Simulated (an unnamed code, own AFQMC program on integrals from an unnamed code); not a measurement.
# C₂H₆FGe (doublet): quantum Monte Carlo beside coupled cluster, def2-TZVP

How near does AFQMC come to the top of the ladder for C₂H₆FGe (doublet)?

Program: unnamed code, Gaussian basis, and an in-house AFQMC program on its integrals; all values are calculated. Level of theory: def2-TZVP, frozen cores. These are calculated values, not measurements.

To be run: PBE (unrestricted); CCSD(T) on UHF; r2SCAN (unrestricted); PBE0 (unrestricted); B3LYP (unrestricted); wB97M-V (unrestricted); B2PLYP (unrestricted); Phaseless AFQMC, CISD trial on UHF; Phaseless AFQMC, single-determinant trial on UHF.

## Step 1: What is computed

The geometry is a PBE0/def2-SVP stationary point (not a proven minimum). No spin-orbit coupling is included. The filled d shell of Ge may be among the frozen orbitals whatever the setting's name suggests; the logs give the count.

10 atoms, charge 0, spin multiplicity 2.

Atoms are counted from 1 here; the program's logs count them from 0.

Bond lengths: C1–Ge2 1.918 Å, C1–H5 1.095 Å, C1–H6 1.095 Å, Ge2–C3 1.937 Å, Ge2–F4 1.756 Å, Ge2–H7 1.539 Å, C3–H8 1.100 Å, C3–H9 1.100 Å, C3–H10 1.099 Å. Angles: Ge2–C1–H5 122.4°, Ge2–C1–H6 121.9°, H5–C1–H6 115.6°, C1–Ge2–C3 112.6°, C1–Ge2–F4 107.4°, C1–Ge2–H7 111.4°, C3–Ge2–F4 105.8°, C3–Ge2–H7 114.1°, F4–Ge2–H7 104.9°, Ge2–C3–H8 109.9°, Ge2–C3–H9 110.5°, Ge2–C3–H10 110.3°, H8–C3–H9 108.7°, H8–C3–H10 108.6°, H9–C3–H10 108.7°.

## Step 2: PBE (unrestricted)

in.yaml reads:

```yaml
crystal:
  periodic: [false, false, false]
  atoms:
    - {symbol: C, position_ang: [-1.083695, 1.360874, -0.424572]}
    - {symbol: Ge, position_ang: [0.096786, -0.129282, -0.681775]}
    - {symbol: C, position_ang: [0.818011, -0.802850, 0.985006]}
    - {symbol: F, position_ang: [-0.854301, -1.442053, -1.357052]}
    - {symbol: H, position_ang: [-1.275114, 2.099337, -1.209957]}
    - {symbol: H, position_ang: [-1.652477, 1.496347, 0.501611]}
    - {symbol: H, position_ang: [1.162670, 0.175888, -1.749083]}
    - {symbol: H, position_ang: [-0.002226, -1.044737, 1.676475]}
    - {symbol: H, position_ang: [1.467458, -0.050267, 1.456379]}
    - {symbol: H, position_ang: [1.405889, -1.714358, 0.805869]}
basis:
  gaussian: {orbitals: def2-TZVP}
magnetization: {spin_polarized: true, initial_magnetization: 1}
hamiltonian: {xc: {name: PBE}}
output: {orbitals: {seedname: orbitals}}
```

Launch:

```sh
$ dft run in.yaml --threads 1 --pin off --events-out ev --progress --plain --max-ram 8192MiB --backend cpu
```

The program printed:

```text
Functional definition: PBE
  name "PBE"
  cite "Perdew, Burke & Ernzerhof, Phys. Rev. Lett. 77, 3865 (1996) doi:10.1103/PhysRevLett.77.3865"
  parent pbe
  parameter kappa = 0.804
  parameter beta = 0.06672455060314922
  exchange = pbe_x(kappa = kappa, mu = beta*pi^2/3)
  correlation = pbe_c(beta = beta)
1138 factors; their error is unknown
mean field evaluation 1: about -61380.7010 eV, gradient 5.9e1 eV
mean field evaluation 2: about -61359.5964 eV, gradient 9.0e1 eV
mean field evaluation 4: about -61393.9627 eV, gradient 9.5e0 eV
mean field evaluation 8: about -61394.2815 eV, gradient 2.8e-1 eV
mean field evaluation 16: about -61394.2513 eV, gradient 2.3e-3 eV
mean field -61394.25133405 eV, -2256.1971220081 hartree, gradient 2.0e-5 eV, S^2 0.753805; 0 other end points of the search recorded, 0 dependent functions left out
reference -61394.25137326 eV, -2256.1971234489 hartree; 30, 29 occupied and 147, 148 virtual orbitals, 1138 factors
Total energy: -61394.25137326 eV, -2256.1971234489 hartree
```

Run time: 6.5 s. Hardware: 1 thread of AMD EPYC 7R13 (Zen 3), shared host; peak memory 0.73 GiB.

From the report: ⟨S²⟩ of the determinant 0.754 (pure doublet: 0.75).

## Step 3: CCSD(T) on UHF

Changes to in.yaml since step 2:

```diff
@@ -16,3 +16,2 @@
 magnetization: {spin_polarized: true, initial_magnetization: 1}
-hamiltonian: {xc: {name: PBE}}
-output: {orbitals: {seedname: orbitals}}
+correlation: {method: ccsd_t, electrons: outside_noble_gas, hamiltonian_folder: ham}
```

Launch:

```sh
$ dft run in.yaml --threads 1 --pin off --events-out ev --progress --plain --max-ram 24576MiB --backend cuda --devices 0, --max-vram 18GiB
```

The program printed:

```text
Functional definition: HF
  name "HF"
  cite "Fock, Z. Phys. 61, 126 (1930) doi:10.1007/BF01340294"
  parent pbe
  exchange = exact_x
  correlation = 0
1224 factors; integrals over basis functions are off by at most 1.2e-3 eV
mean field evaluation 1: about -61334.3638 eV, gradient 2.7e1 eV
mean field evaluation 2: about -61334.3675 eV, gradient 2.7e1 eV
mean field evaluation 4: about -61337.5662 eV, gradient 3.0e0 eV
mean field evaluation 8: about -61337.6340 eV, gradient 1.9e-1 eV
mean field evaluation 16: about -61337.6190 eV, gradient 1.0e0 eV
mean field -61337.63482407 eV, -2254.1165036424 hartree, gradient 2.2e-6 eV, S^2 0.761913; 0 other end points of the search recorded, 0 dependent functions left out
17 core orbitals not correlated: weight in the atoms' cores, before any rotation towards them, 0.942 or more for the frozen orbitals, at most 0.057 for the correlated occupied ones
reference -61337.63482407 eV, -2254.1165036424 hartree; 13, 12 occupied and 147, 148 virtual orbitals, 1224 factors
second order -18.35555656 eV of doubles, -0.00000000 eV of singles
cycle   1  -18.98798737 eV  change   -6.3e-1 eV  update   9.2e-2
cycle   2  -19.41749582 eV  change   -4.3e-1 eV  update   2.9e-2
cycle   3  -19.53521515 eV  change   -1.2e-1 eV  update   1.5e-2
cycle   4  -19.53413555 eV  change    1.1e-3 eV  update   4.0e-3
cycle   5  -19.53302669 eV  change    1.1e-3 eV  update   1.9e-3
cycle   6  -19.53361301 eV  change   -5.9e-4 eV  update   6.6e-4
cycle   7  -19.53364093 eV  change   -2.8e-5 eV  update   3.0e-4
cycle   8  -19.53365860 eV  change   -1.8e-5 eV  update   8.7e-5
cycle   9  -19.53370099 eV  change   -4.2e-5 eV  update   4.3e-5
cycle  10  -19.53369318 eV  change    7.8e-6 eV  update   1.9e-5
perturbative correction -0.63514573 eV, -0.0233411751 hartree
Total energy: -61357.80366298 eV, -2254.8576948015 hartree
```

Run time: 8.5 s. Hardware: 1 × NVIDIA H100 80GB HBM3 with 1 thread of AMD EPYC 7R13 (Zen 3), shared host; peak host memory 0.83 GiB.

From the report: ⟨S²⟩ of the determinant 0.762 (pure doublet: 0.75); correlation -20.1688 eV; T1 0.012; largest double amplitude 0.02.

This run also writes the integrals to the folder ham.

## Step 4: r2SCAN (unrestricted)

Changes to in.yaml since step 3:

```diff
@@ -16,2 +16,2 @@
 magnetization: {spin_polarized: true, initial_magnetization: 1}
-correlation: {method: ccsd_t, electrons: outside_noble_gas, hamiltonian_folder: ham}
+hamiltonian: {xc: {name: r2SCAN}}
```

Launch:

```sh
$ dft run in.yaml --threads 1 --pin off --events-out ev --progress --plain --max-ram 8192MiB --backend cpu
```

The program printed:

```text
Functional definition: r2SCAN
  name "r2SCAN"
  cite "Furness, Kaplan, Ning, Perdew & Sun, J. Phys. Chem. Lett. 11, 8208 (2020) doi:10.1021/acs.jpclett.0c02405"
  cite "Furness, Kaplan, Ning, Perdew & Sun, J. Phys. Chem. Lett. 11, 9248 (2020) doi:10.1021/acs.jpclett.0c03077"
  parent r2scan
  parameter k0 = 0.174
  parameter k1 = 0.065
  parameter a1 = 4.9479
  exchange = r2scan_x(k0 = k0, k1 = k1, a1 = a1)
  correlation = r2scan_c
1138 factors; their error is unknown
mean field evaluation 1: about -61395.2961 eV, gradient 5.2e1 eV
mean field evaluation 2: about -61384.7950 eV, gradient 7.3e1 eV
mean field evaluation 4: about -61405.9805 eV, gradient 5.3e0 eV
mean field evaluation 8: about -61406.0898 eV, gradient 1.0e-1 eV
mean field evaluation 16: about -61406.0595 eV, gradient 2.9e-4 eV
mean field -61406.05946793 eV, -2256.6310629243 hartree, gradient 4.8e-5 eV, S^2 0.756838; 0 other end points of the search recorded, 0 dependent functions left out
reference -61406.05948083 eV, -2256.6310633983 hartree; 30, 29 occupied and 147, 148 virtual orbitals, 1138 factors
Total energy: -61406.05948083 eV, -2256.6310633983 hartree
```

Wall time 14 s (1 thread of AMD EPYC 7R13 (Zen 3), shared host); peak memory 0.73 GiB.

From the report: ⟨S²⟩ of the determinant 0.757 (pure doublet: 0.75).

## Step 5: PBE0 (unrestricted)

Changes to in.yaml since step 4:

```diff
@@ -16,2 +16,3 @@
 magnetization: {spin_polarized: true, initial_magnetization: 1}
-hamiltonian: {xc: {name: r2SCAN}}
+hamiltonian: {xc: {name: PBE0}}
+output: {orbitals: {seedname: orbitals}}
```

The command is unchanged.

The program printed:

```text
Functional definition: PBE0
  name "PBE0"
  cite "Adamo & Barone, J. Chem. Phys. 110, 6158 (1999) doi:10.1063/1.478522"
  cite "Perdew, Burke & Ernzerhof, Phys. Rev. Lett. 77, 3865 (1996) doi:10.1103/PhysRevLett.77.3865"
  parent pbe
  parameter a = 0.25
  parameter kappa = 0.804
  parameter beta = 0.06672455060314922
  exchange = (1 - a)*pbe_x(kappa = kappa, mu = beta*pi^2/3) + a*exact_x
  correlation = pbe_c(beta = beta)
1181 factors; their error is unknown
mean field evaluation 1: about -61387.8672 eV, gradient 4.6e1 eV
mean field evaluation 2: about -61384.0450 eV, gradient 5.7e1 eV
mean field evaluation 4: about -61395.9311 eV, gradient 2.7e0 eV
mean field evaluation 8: about -61395.9553 eV, gradient 5.6e-2 eV
mean field evaluation 16: about -61396.2254 eV, gradient 1.0e-4 eV
mean field -61396.22542812 eV, -2256.2696686270 hartree, gradient 2.3e-5 eV, S^2 0.754802; 0 other end points of the search recorded, 0 dependent functions left out
reference -61396.22545713 eV, -2256.2696696931 hartree; 30, 29 occupied and 147, 148 virtual orbitals, 1181 factors
Total energy: -61396.22545713 eV, -2256.2696696931 hartree
```

Run time: 9.5 s. Hardware: 1 thread of AMD EPYC 7R13 (Zen 3), shared host; peak memory 2.9 GiB.

From the report: ⟨S²⟩ of the determinant 0.755 (pure doublet: 0.75).

## Step 6: B3LYP (unrestricted)

Changes to in.yaml since step 5:

```diff
@@ -16,3 +16,2 @@
 magnetization: {spin_polarized: true, initial_magnetization: 1}
-hamiltonian: {xc: {name: PBE0}}
-output: {orbitals: {seedname: orbitals}}
+hamiltonian: {xc: {name: B3LYP}}
```

Same command.

The program printed:

```text
Functional definition: B3LYP
  name "B3LYP"
  cite "Stephens, Devlin, Chabalowski & Frisch, J. Phys. Chem. 98, 11623 (1994) doi:10.1021/j100096a001"
  cite "Becke, Phys. Rev. A 38, 3098 (1988) doi:10.1103/PhysRevA.38.3098"
  cite "Lee, Yang & Parr, Phys. Rev. B 37, 785 (1988) doi:10.1103/PhysRevB.37.785"
  cite "Vosko, Wilk & Nusair, Can. J. Phys. 58, 1200 (1980) doi:10.1139/p80-159"
  parameter a0 = 0.2
  parameter ax = 0.72
  parameter ac = 0.81
  exchange = (1 - a0 - ax)*slater_x + ax*b88_x + a0*exact_x
  correlation = (1 - ac)*vwn_rpa_c + ac*lyp_c
1169 factors; their error is unknown
mean field evaluation 1: about -61399.7948 eV, gradient 5.1e1 eV
mean field evaluation 2: about -61392.2140 eV, gradient 6.8e1 eV
mean field evaluation 4: about -61409.8718 eV, gradient 4.0e0 eV
mean field evaluation 8: about -61409.9250 eV, gradient 6.3e-2 eV
mean field evaluation 16: about -61410.1338 eV, gradient 1.4e-4 eV
mean field -61410.13380158 eV, -2256.7807919245 hartree, gradient 2.6e-5 eV, S^2 0.753802; 0 other end points of the search recorded, 0 dependent functions left out
reference -61410.13406067 eV, -2256.7808014456 hartree; 30, 29 occupied and 147, 148 virtual orbitals, 1169 factors
Total energy: -61410.13406067 eV, -2256.7808014456 hartree
```

It took 9.5 s on 1 thread of AMD EPYC 7R13 (Zen 3), shared host; peak memory 4.4 GiB.

From the report: ⟨S²⟩ of the determinant 0.754 (pure doublet: 0.75).

(Continued in part 2 of 2.)
